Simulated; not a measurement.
**YbPb5: from a guess to a relaxed structure**

Where does this trial cell of YbPb5 go when cell and atoms are let free?

Computed with an electronic-structure code (DFT PBE, scalar-relativistic, plane waves, PAW, unless a step's input says otherwise).

2 further runs of the same task are left out: 1 for a known fault of the program, 1 that didn't finish.

**1. The system as given**

It takes space group F-43m (No. 216, cubic). Conventional cell: a = 8.787 Å, b = 8.787 Å, c = 8.787 Å, α = 90.00°, β = 90.00°, γ = 90.00°. Around Yb (site symmetry -43m) lie 16 Pb at 3.64 to 3.81 Å. Pb (site symmetry 3m) has 6 Pb at 3.10 to 3.11 Å as nearest neighbours. Pb (site symmetry -43m) has 12 Pb at 3.64 Å and 4 Yb at 3.81 Å as nearest neighbours.

As a file:

```cif
data_structure
_symmetry_space_group_name_H-M 'P 1'
_symmetry_Int_Tables_number 1
_cell_length_a 6.2136
_cell_length_b 6.2136
_cell_length_c 6.2136
_cell_angle_alpha 60.000
_cell_angle_beta 60.000
_cell_angle_gamma 60.000
_cell_volume 169.64
loop_
_atom_site_label
_atom_site_type_symbol
_atom_site_fract_x
_atom_site_fract_y
_atom_site_fract_z
_atom_site_occupancy
Yb1 Yb 0.00000 0.00000 0.00000 1
Pb1 Pb 0.37522 0.87435 0.37522 1
Pb2 Pb 0.37522 0.37522 0.37522 1
Pb3 Pb 0.75000 0.75000 0.75000 1
Pb4 Pb 0.87435 0.37522 0.37522 1
Pb5 Pb 0.37522 0.37522 0.87435 1
```

A structure generator made this guess: species swapped into a database cell of CaAu5 (F-43m, No. 216), with Yb on the Ca sites and Pb on the Au sites. The dimensions are guesses.

**2. The guess as it stands, on a coarse mesh**

input.yaml

```yaml
crystal:
  lattice:
    - [0.0, 4.39370362, 4.39370362]
    - [4.39370362, 0.0, 4.39370362]
    - [4.39370362, 4.39370362, 0.0]
  atoms:
    - { symbol: Yb, position: [0.0, 0.0, 0.0] }
    - { symbol: Pb, position: [0.37521831, 0.87434506, 0.37521831] }
    - { symbol: Pb, position: [0.37521831, 0.37521831, 0.37521831] }
    - { symbol: Pb, position: [0.75, 0.75, 0.75] }
    - { symbol: Pb, position: [0.87434506, 0.37521831, 0.37521831] }
    - { symbol: Pb, position: [0.37521831, 0.37521831, 0.87434506] }
basis:
  ecutwfc: 420
kpoints:
  mp_grid: { grid: [4, 4, 4] }
hamiltonian:
  xc: pbe
scf:
  occupations: { method: gaussian, width: 0.1 }
  lower_state_search: "off"
output:
  forces: true
  stress: true
  eigenvalues: true
```

Command:

```bash
dft run input.yaml --threads 1 --pin off --max-ram 2560MiB --backend cpu --events-out ev --progress --plain --runs-dir out
```

Output, shortened:

```text
[...]
SCF converged after 9 iterations
Free energy (F): -73326.498800 eV
[...]
E sigma→0 (E₀):  -73326.494525 eV
Entropy (-TS):   -0.008551 eV (-1.425 meV/atom)
Fermi energy:    12.543730 eV
[...]
--- Forces (eV/Å), atoms counted from 1 ---
  atom   1  Yb    -0.00000000    -0.00000000     0.00000000
  atom   2  Pb     0.02522299    -0.02522299     0.02522299
  atom   3  Pb    -0.02522299    -0.02522299    -0.02522299
  atom   4  Pb     0.00000000    -0.00000000     0.00000000
  atom   5  Pb    -0.02522299     0.02522299     0.02522299
  atom   6  Pb     0.02522299     0.02522299    -0.02522299
[...]
--- Stress (GPa, compression-positive) ---
        8.371604       0.000000      -0.000000
        0.000000       8.371604       0.000000
       -0.000000       0.000000       8.371604
  P = ⅓ Tr σ = 8.3716 GPa (83.716 kbar)
--- Band table (eV; the first three rows and the last of 8) ---
[...]
```

Run time: 7.5 s. Hardware: 1 thread of Arm Neoverse V1, shared host; peak memory 0.4 GiB.

From the probe: pressure 8.4 GPa, largest force 0.04 eV/Å, gap on this mesh none (metal). A cheap, loose relaxation comes first.

**3. Rough relaxation on the coarse mesh**

input.yaml, as its differences from that of step 2:

```diff
@@ -25 +25,6 @@
   eigenvalues: true
+relax:
+  adjacent_minimum: "off"
+  f_tol: 0.04
+  max_steps: 70
+  cell: { stress_tol: 0.4 }
```

Command:

```bash
dft run input.yaml --threads 1 --pin off --max-ram 2560MiB --backend cpu --events-out ev --progress --plain --runs-dir out
```

Output:

```text
Warning: RAYON_NUM_THREADS=1 ignored (pool sized by the plan → 1); use --threads N
Engine: dft, aarch64-unknown-linux-gnu
Pseudopotentials: kind: paw
Pseudopotential: Yb, paw, valence charge 24, recommended cutoff 420 eV (normal), Yb.paw
Pseudopotential: Pb, paw, valence charge 14, recommended cutoff 420 eV (normal), Pb.paw
Functional definition: PBE
  parameter kappa = 0.804
  parameter beta = 0.06672455060314922
  exchange = pbe_x(kappa = kappa, mu = beta*pi^2/3)
  correlation = pbe_c(beta = beta)
Crystal: 6 atoms, lattice volume = 169.638 Å³
Basis set: ecut = 420 eV, 3287 PW (Γ), exchange–correlation on 90×90×90 points (8 copies of the dense FFT grid, shifted against one another)
Bands: 57, of which v1, the nominal top of the filled ones, is band 47 counted from 1 (46 counted from 0)
Symmetry: 24 space group operations
Space group: F-43m (ITA 216), of the structure as read, at distance tolerance 5.5e-5 Å
k-points: 8 of 64 (time reversal used)
Non-local potential: Yb, projectors of the file, l = 0: 3, l = 1: 2, l = 2: 2, l = 3: 3
Non-local potential: Pb, projectors of the file, l = 0: 2, l = 1: 2, l = 2: 2, l = 3: 2
PAW form: soft (Blöchl's): semilocal exchange-correlation on the pseudo side does not see the compensation charge
PAW one-centre angular grid: Yb, 590 points (default); XC on 64 Gauss nodes
PAW one-centre angular grid: Pb, 590 points (default); XC on 64 Gauss nodes
Initial density: superposition of atomic densities (neutral atoms: chi_scale 0, normalization atom), corrected by the library's trained network
Initial wavefunctions: pseudopotential atomic-orbital guess
Functional: x = pbe(κ = 0.804, μ = 0.2195149727645171), c = pbe(β = 0.06672455060314922)
SCF iter   1: F=—  HF=-73326.528051 eV  |F-HF|=—  |Δ(HF+E_count)|=         —  Δρ=6.87e-3  dr2=1.40e-1  ethr=1.77e-3  ⟨swp⟩=7.8  Hψ=2027  notcnv=0  defer=1
preconditioner: auto → Resta (q_TF=auto, 2.473 Å⁻¹)  ε∞=4.4  [insulator: Δε(μ)=0.128 eV  Ē_g=14.766 eV  σ=0.100 eV  W_gap=0.61  n_scr=50 (ndim 8)  ℏωp=27.3 eV  f_vac=0.000  D(μ)=1.69/eV (n_scr^D=8)  ε∞_Penn≈4.4]
SCF iter   2: F=—  HF=-73326.506085 eV  |F-HF|=—  |Δ(HF+E_count)|=   2.20e-2  Δρ=2.35e-3  dr2=2.49e-2  ethr=1.49e-4  ⟨swp⟩=1.6  Hψ=629  notcnv=0  defer=1
SCF iter   3: F=—  HF=-73326.498814 eV  |F-HF|=—  |Δ(HF+E_count)|=   7.27e-3  Δρ=5.82e-4  dr2=9.85e-4  ethr=2.65e-5  ⟨swp⟩=2.0  Hψ=735  notcnv=0  defer=1
SCF iter   4: F=—  HF=-73326.498722 eV  |F-HF|=—  |Δ(HF+E_count)|=   9.20e-5  Δρ=4.53e-4  dr2=3.69e-4  ethr=1.05e-6  ⟨swp⟩=2.0  Hψ=811  notcnv=0  defer=1
SCF iter   5: F=—  HF=-73326.498722 eV  |F-HF|=—  |Δ(HF+E_count)|=   5.66e-7  Δρ=5.06e-4  dr2=4.78e-4  ethr=3.93e-7  ⟨swp⟩=2.0  Hψ=808  notcnv=0  defer=1
SCF iter   6: F=—  HF=-73326.498709 eV  |F-HF|=—  |Δ(HF+E_count)|=   1.27e-5  Δρ=2.19e-4  dr2=9.24e-5  ethr=3.93e-7  ⟨swp⟩=1.6  Hψ=438  notcnv=0  defer=1
SCF iter   7: F=—  HF=-73326.498801 eV  |F-HF|=—  |Δ(HF+E_count)|=   9.23e-5  Δρ=5.00e-5  dr2=4.89e-6  ethr=9.83e-8  ⟨swp⟩=2.0  Hψ=641  notcnv=0  defer=1
SCF iter   8: F=—  HF=-73326.498801 eV  |F-HF|=—  |Δ(HF+E_count)|=   6.63e-7  Δρ=1.08e-5  dr2=2.31e-7  ethr=5.21e-9  ⟨swp⟩=2.0  Hψ=631  notcnv=0  defer=1
SCF iter   9: F=-73326.498800 eV  HF=-73326.498801 eV  |F-HF|=1.11e-8  |Δ(HF+E_count)|=   4.06e-8  Δρ=2.46e-6  dr2=1.21e-8  ethr=1.06e-10  ⟨swp⟩=11.2  Hψ=2678  notcnv=0
SCF 1 converged in 9 iterations: F = -73326.498800 eV  dr2 = 1.21e-8
relax step   1: F+E_penalty+E_count = -73326.49880050 eV  Δ(F+E_penalty+E_count) = +0.000e0 eV  max|allowed force component| = 2.522e-2 eV/Å  Δτ_max = 0.0000 Å  P = +8.372 GPa  Ω = 169.638 Å³  (9 SCF iters, dr2 threshold 1.00e-7 eV, accepted)
Crystal: 6 atoms, lattice volume = 195.676 Å³
Basis set: ecut = 420 eV, 3839 PW (Γ), exchange–correlation on 90×90×90 points (8 copies of the dense FFT grid, shifted against one another)
Initial density: handed on by an earlier stage of this run
Initial wavefunctions: those handed on with the density
iter 1 solved again at ethr=5.46e-5 eV; its pass at ethr=3.10e-3 eV (dr2=5.13e-2 eV) is discarded
SCF iter   1: F=—  HF=-73327.187653 eV  |F-HF|=—  |Δ(HF+E_count)|=         —  Δρ=4.43e-3  dr2=5.08e-2  ethr=5.46e-5  ⟨swp⟩=2.9  Hψ=3772  notcnv=0
preconditioner: auto → Kerker (q_TF=auto, 2.414 Å⁻¹)  [metal: Δε(μ)=0.061 eV  Ē_g=14.452 eV  σ=0.100 eV  W_gap=0.33  n_scr=58 (ndim 8)  ℏωp=25.5 eV  f_vac=0.000  D(μ)=1.64/eV (n_scr^D=8)]
SCF iter   2: F=—  HF=-73327.175478 eV  |F-HF|=—  |Δ(HF+E_count)|=   1.22e-2  Δρ=2.25e-3  dr2=2.63e-2  ethr=5.40e-5  ⟨swp⟩=2.1  Hψ=535  notcnv=0
SCF iter   3: F=—  HF=-73327.172183 eV  |F-HF|=—  |Δ(HF+E_count)|=   3.30e-3  Δρ=9.11e-4  dr2=2.83e-3  ethr=2.79e-5  ⟨swp⟩=2.6  Hψ=839  notcnv=0
SCF iter   4: F=—  HF=-73327.171656 eV  |F-HF|=—  |Δ(HF+E_count)|=   5.27e-4  Δρ=3.01e-4  dr2=6.27e-4  ethr=3.01e-6  ⟨swp⟩=2.6  Hψ=920  notcnv=0
SCF iter   5: F=—  HF=-73327.171501 eV  |F-HF|=—  |Δ(HF+E_count)|=   1.55e-4  Δρ=1.21e-4  dr2=6.43e-5  ethr=6.68e-7  ⟨swp⟩=2.2  Hψ=787  notcnv=0
SCF iter   6: F=—  HF=-73327.171572 eV  |F-HF|=—  |Δ(HF+E_count)|=   7.10e-5  Δρ=5.76e-5  dr2=6.59e-6  ethr=6.84e-8  ⟨swp⟩=3.1  Hψ=1091  notcnv=0
SCF iter   7: F=—  HF=-73327.171571 eV  |F-HF|=—  |Δ(HF+E_count)|=   9.24e-7  Δρ=1.46e-5  dr2=5.27e-7  ethr=6.38e-10  ⟨swp⟩=11.6  Hψ=3550  notcnv=0
SCF iter   8: F=-73327.171571 eV  HF=-73327.171571 eV  |F-HF|=3.02e-8  |Δ(HF+E_count)|=   9.88e-8  Δρ=5.03e-6  dr2=5.37e-8  ethr=5.61e-10  ⟨swp⟩=5.8  Hψ=1820  notcnv=0
SCF 2 converged in 8 iterations: F = -73327.171571 eV  dr2 = 5.37e-8
relax step   2: F+E_penalty+E_count = -73327.17157099 eV  Δ(F+E_penalty+E_count) = -6.728e-1 eV  max|allowed force component| = 3.750e-2 eV/Å  Δτ_max = 0.0038 Å  P = +0.881 GPa  Ω = 195.676 Å³  energy of the carried Pulay correction = -4.407e-3 eV  (8 SCF iters, dr2 threshold 6.00e-7 eV, accepted)
Crystal: 6 atoms, lattice volume = 199.310 Å³
iter 1 solved again at ethr=2.36e-6 eV; its pass at ethr=3.10e-3 eV (dr2=2.22e-3 eV) is discarded
SCF iter   1: F=—  HF=-73327.184338 eV  |F-HF|=—  |Δ(HF+E_count)|=         —  Δρ=4.76e-4  dr2=6.51e-4  ethr=2.36e-6  ⟨swp⟩=3.4  Hψ=3142  notcnv=0
preconditioner: auto → Kerker (q_TF=auto, 2.407 Å⁻¹)  [metal: Δε(μ)=0.043 eV  Ē_g=14.330 eV  σ=0.100 eV  W_gap=0.24  n_scr=58 (ndim 8)  ℏωp=25.2 eV  f_vac=0.000  D(μ)=1.75/eV (n_scr^D=8)]
SCF iter   2: F=—  HF=-73327.184215 eV  |F-HF|=—  |Δ(HF+E_count)|=   1.23e-4  Δρ=2.66e-4  dr2=2.99e-4  ethr=6.93e-7  ⟨swp⟩=2.2  Hψ=610  notcnv=0
SCF iter   3: F=—  HF=-73327.184268 eV  |F-HF|=—  |Δ(HF+E_count)|=   5.31e-5  Δρ=9.71e-5  dr2=3.12e-5  ethr=3.18e-7  ⟨swp⟩=2.8  Hψ=869  notcnv=0
SCF iter   4: F=—  HF=-73327.184263 eV  |F-HF|=—  |Δ(HF+E_count)|=   5.03e-6  Δρ=2.16e-5  dr2=1.83e-6  ethr=3.32e-8  ⟨swp⟩=2.6  Hψ=813  notcnv=0
iter 5 did not close the SCF: its close was put off for the readings that it lacked (scf_convergence_deferred on its scf_iter line)
SCF iter   5: F=-73327.184263 eV  HF=-73327.184264 eV  |F-HF|=2.04e-7  |Δ(HF+E_count)|=   1.15e-7  Δρ=9.21e-6  dr2=2.98e-7  ethr=1.94e-9  ⟨swp⟩=2.8  Hψ=951  notcnv=0
SCF iter   6: F=-73327.184263 eV  HF=-73327.184263 eV  |F-HF|=1.36e-7  |Δ(HF+E_count)|=   3.41e-8  Δρ=4.20e-6  dr2=6.20e-8  ethr=3.17e-10  ⟨swp⟩=9.0  Hψ=3039  notcnv=0
SCF 3 converged in 6 iterations: F = -73327.184263 eV  dr2 = 6.20e-8
relax step   3: F+E_penalty+E_count = -73327.18426335 eV  Δ(F+E_penalty+E_count) = -1.269e-2 eV  max|allowed force component| = 2.920e-3 eV/Å  Δτ_max = 0.0067 Å  P = +0.212 GPa  Ω = 199.310 Å³  energy of the carried Pulay correction = -4.944e-3 eV  (6 SCF iters, dr2 threshold 6.00e-7 eV, accepted)
Initial wavefunctions: pseudopotential atomic-orbital guess (no wavefunctions were taken with the density)
iter 1 solved again at ethr=5.06e-8 eV; its pass at ethr=3.10e-3 eV (dr2=4.76e-5 eV) is discarded
SCF iter   1: F=—  HF=-73327.189586 eV  |F-HF|=—  |Δ(HF+E_count)|=         —  Δρ=2.10e-4  dr2=1.60e-5  ethr=5.06e-8  ⟨swp⟩=4.1  Hψ=3558  notcnv=0
preconditioner: auto → Kerker (q_TF=auto, 2.407 Å⁻¹)  [metal: Δε(μ)=0.040 eV  Ē_g=14.322 eV  σ=0.100 eV  W_gap=0.22  n_scr=58 (ndim 8)  ℏωp=25.2 eV  f_vac=0.000  D(μ)=1.77/eV (n_scr^D=8)]
SCF iter   2: F=—  HF=-73327.189594 eV  |F-HF|=—  |Δ(HF+E_count)|=   7.22e-6  Δρ=1.23e-4  dr2=1.29e-5  ethr=1.71e-8  ⟨swp⟩=2.0  Hψ=832  notcnv=0
SCF iter   3: F=—  HF=-73327.189607 eV  |F-HF|=—  |Δ(HF+E_count)|=   1.29e-5  Δρ=2.33e-5  dr2=1.49e-6  ethr=1.38e-8  ⟨swp⟩=2.0  Hψ=832  notcnv=0
SCF iter   4: F=—  HF=-73327.189689 eV  |F-HF|=—  |Δ(HF+E_count)|=   8.23e-5  Δρ=4.99e-6  dr2=6.25e-8  ethr=1.59e-9  ⟨swp⟩=2.1  Hψ=831  notcnv=0
SCF iter   5: F=—  HF=-73327.189689 eV  |F-HF|=—  |Δ(HF+E_count)|=   7.28e-9  Δρ=1.50e-6  dr2=7.03e-9  ethr=6.65e-11  ⟨swp⟩=3.0  Hψ=841  notcnv=0
SCF iter   6: F=—  HF=-73327.189689 eV  |F-HF|=—  |Δ(HF+E_count)|=   2.23e-9  Δρ=5.35e-7  dr2=1.20e-9  ethr=4.09e-12  ⟨swp⟩=7.6  Hψ=2358  notcnv=0
SCF iter   7: F=-73327.189689 eV  HF=-73327.189689 eV  |F-HF|=1.46e-10  |Δ(HF+E_count)|=  3.78e-10  Δρ=2.12e-7  dr2=2.19e-10  ethr=1.28e-12  ⟨swp⟩=4.6  Hψ=1644  notcnv=0
SCF 4 converged in 7 iterations: F = -73327.189689 eV  dr2 = 2.19e-10
relax step   4: F+E_penalty+E_count = -73327.18968882 eV  Δ(F+E_penalty+E_count) = -5.425e-3 eV  max|allowed force component| = 2.951e-3 eV/Å  Δτ_max = 0.0000 Å  P = +0.215 GPa  Ω = 199.310 Å³  stress off target by 2.15e-1 GPa  SCF on the basis re-selected at this cell (its energy is not comparable with the rows above)  (7 SCF iters)
basis re-selected at this cell: Δ(F+E_penalty+E_count) = -5.425e-3 eV, ΔP = +0.003 GPa vs the last step (what re-selecting the basis moved, of the pressure what is left beyond the Pulay correction that the steps carried, after the strain that the cell walked since its last selection, with what the two solves' SCF thresholds leave and, on support functions, any second-order correction that the steps lacked; it is no measure of the basis error at this ecutwfc). This SCF's stress stands 2.15e-1 GPa from its target on what of the cell is left free (relax.cell.stress_tol is 4.00e-1 GPa) and its largest allowed force component is 2.95e-3 eV/Å (relax.f_tol is 4.00e-2 eV/Å): within both
SCF converged after 7 iterations
Free energy (F): -73327.189689 eV
Harris-Foulkes:  -73327.189689 eV  (|F-HF|=1.46e-10)
Internal energy: -73327.180863 eV  (E = F + TS)
E sigma→0 (E₀):  -73327.185276 eV
Entropy (-TS):   -0.008825 eV (-1.471 meV/atom)
Fermi energy:    10.142681 eV
--- Per-component energies (eV) ---
  E_band       = -257.523911
  E_kinetic    = 1794.020900
  E_local      = -12069.240678  (includes V_loc(G=0)·N_el)
  E_nonlocal   = 2306.471198
  E_hartree    = 5069.606226
  E_xc         = -1264.117826
  E_vxc        = -861.859460  (∫ρ·V_xc dr)
  E_paw        = -59387.642814  (= ΣΔE_a)
  E_vpaw       = -1566.128417  (= ΣTr[D̂ρ^β])
  E_aug_tail   = 0.000268  (compensation charges beyond the density's cutoff)
  E_ewald      = -9776.278137
  E_smearing   = -0.008825  (= −TS)
  E_closure    = 0.000000  (closes the sum)
  Σ components = -73327.189689   (vs F -73327.189689, Δ=0.00e0)
--- Forces (eV/Å), atoms counted from 1 ---
  atom   1  Yb     0.00000000    -0.00000000    -0.00000000
  atom   2  Pb     0.00295053    -0.00295053     0.00295053
  atom   3  Pb    -0.00295053    -0.00295053    -0.00295053
  atom   4  Pb     0.00000000    -0.00000000    -0.00000000
  atom   5  Pb    -0.00295053     0.00295053     0.00295053
  atom   6  Pb     0.00295053     0.00295053    -0.00295053
  max |Σ_I F_I| component: 2.68e-16 eV/Å
--- Stress (GPa, compression-positive) ---
        0.215210      -0.000000      -0.000000
       -0.000000       0.215210       0.000000
       -0.000000       0.000000       0.215210
  P = ⅓ Tr σ = 0.2152 GPa (2.152 kbar)
--- Band table (eV; the first three rows and the last of 8) ---
  k-point 0: bands = ["-41.7099", "-14.1283", "-14.1283", "-14.1283", "-7.2673", "-7.1105", "-7.1105", "-7.1105", "-7.0913", "-7.0913", "-6.8800", "-6.8800", "-6.8800", "-6.8516", "-6.8516", "-6.8470", "-6.8470", "-6.8470", "-6.7513", "-6.7513", "-6.7513", "-6.7227", "-6.7227", "-6.7061", "-6.7061", "-6.7061", "-6.5609", "-6.5609", "-6.5609", "-1.1538", "2.4329", "3.0132", "3.0132", "3.0132", "5.6906", "7.1048", "7.1048", "7.1048", "8.6303", "8.6303", "9.7715", "9.7715", "9.7715", "9.7742", "9.7742", "9.7742", "9.7911", "10.4035", "10.4035", "10.4035", "10.7853", "14.0652", "14.0652", "14.0652", "14.7729", "14.7729", "14.9130"]
  k-point 1: bands = ["-41.7099", "-14.1285", "-14.1283", "-14.1283", "-7.2202", "-7.0948", "-7.0948", "-7.0877", "-7.0328", "-7.0328", "-6.8952", "-6.8828", "-6.8828", "-6.8544", "-6.8544", "-6.8351", "-6.8273", "-6.8273", "-6.7691", "-6.7635", "-6.7635", "-6.7516", "-6.7352", "-6.7352", "-6.7121", "-6.7121", "-6.6251", "-6.6251", "-6.5609", "-0.8713", "1.7237", "2.5254", "2.9067", "2.9067", "6.4416", "7.3558", "7.3558", "8.1034", "8.6975", "8.6975", "9.6863", "9.7718", "9.7718", "9.7751", "9.7790", "9.7790", "9.7860", "9.8676", "11.0210", "11.0210", "12.1604", "12.8796", "12.8796", "13.4813", "14.3282", "14.3282", "14.5441"]
  k-point 2: bands = ["-41.7099", "-14.1287", "-14.1283", "-14.1283", "-7.1798", "-7.0881", "-7.0881", "-7.0131", "-6.9084", "-6.9084", "-6.9066", "-6.8882", "-6.8827", "-6.8827", "-6.8512", "-6.8512", "-6.8222", "-6.8222", "-6.8160", "-6.7941", "-6.7941", "-6.7695", "-6.7695", "-6.7519", "-6.7410", "-6.7410", "-6.6773", "-6.6773", "-6.5609", "-0.3472", "0.7112", "2.4208", "2.8112", "2.8112", "6.6453", "7.4159", "7.4159", "9.3791", "9.5681", "9.5681", "9.7560", "9.7560", "9.7613", "9.7761", "9.7816", "9.7931", "9.7931", "10.5351", "10.5351", "10.7628", "11.9900", "12.7375", "12.7375", "12.9424", "13.2282", "13.9462", "13.9462"]
  k-point 7: bands = ["-41.7099", "-14.1286", "-14.1285", "-14.1284", "-7.0612", "-7.0526", "-7.0514", "-7.0490", "-6.9300", "-6.9164", "-6.9105", "-6.8984", "-6.8863", "-6.8699", "-6.8510", "-6.8339", "-6.8275", "-6.8253", "-6.8214", "-6.8196", "-6.7809", "-6.7696", "-6.7552", "-6.7466", "-6.7378", "-6.7199", "-6.7169", "-6.6815", "-6.6794", "0.3107", "0.3889", "1.5021", "2.4664", "3.0448", "7.3252", "7.6086", "8.0146", "9.5430", "9.6980", "9.7367", "9.7611", "9.7711", "9.7750", "9.7799", "9.8730", "9.8870", "10.1709", "10.2891", "10.3219", "10.9519", "12.3916", "12.4684", "12.7813", "13.2829", "13.3848", "13.5570", "13.6640"]
--- Relaxed structure (3 steps of the walk, 3 accepted, 1 SCFs on fresh bases) ---
  F+E_penalty+E_count = -73327.18968882 eV   max|allowed force component| = 2.951e-3 eV/Å   (the final SCF, on the basis selected at the relaxed cell)
  cell:  # Å, volume = 199.3099 Å³
    - [2.1018409635694315e-34, 4.636244290134577, 4.636244290134577]
    - [4.636244290134577, -1.9107645123358472e-35, 4.636244290134577]
    - [4.636244290134577, 4.636244290134577, -5.350140634540369e-34]
  atoms:
    - { symbol: Yb, position: [2.0833132558452298e-17, 2.0833132558452298e-17, 2.0767329171529846e-17] }
    - { symbol: Pb, position: [0.3745298103071995, 0.8764105690784019, 0.37452981030719956] }
    - { symbol: Pb, position: [0.3745298103071995, 0.3745298103071995, 0.3745298103071995] }
    - { symbol: Pb, position: [0.75, 0.75, 0.75] }
    - { symbol: Pb, position: [0.8764105690784019, 0.3745298103071995, 0.37452981030719956] }
    - { symbol: Pb, position: [0.3745298103071995, 0.3745298103071995, 0.8764105690784019] }
```

It took 40 s on 1 thread of Arm Neoverse V1, shared host; peak memory 0.44 GiB.

Relaxation path:

```csv
step,energy from step 1 (eV/cell),largest force component (eV/Å),pressure (GPa),volume (Å³)
1,0.0000,0.0252,8.37,169.64
2,-0.6728,0.0375,0.88,195.68
3,-0.6855,0.0029,0.21,199.31
4,-0.6909,0.0030,0.22,199.31
```

Step 1 is the start. Step 4 repeats the geometry before it on a plane-wave basis chosen anew for that cell, so its energy need not be comparable with the rows above.

Lengths and angles in the start's conventional setting:

|  | before | after | change |
| --- | --- | --- | --- |
| a (Å) | 8.787 | 9.272 | +5.5 % |
| b (Å) | 8.787 | 9.272 | +5.5 % |
| c (Å) | 8.787 | 9.272 | +5.5 % |
| volume (Å³/atom) | 28.27 | 33.22 | +17.5 % |
| shortest distance (Å) | 3.101 | 3.266 | +5.3 % |
| space group (0.01 Å) | F-43m | F-43m | same |

Forces and stress were held to the start's 24 operations: a distortion of lower symmetry was not tested.

(Part 1 of 2 ends here.)
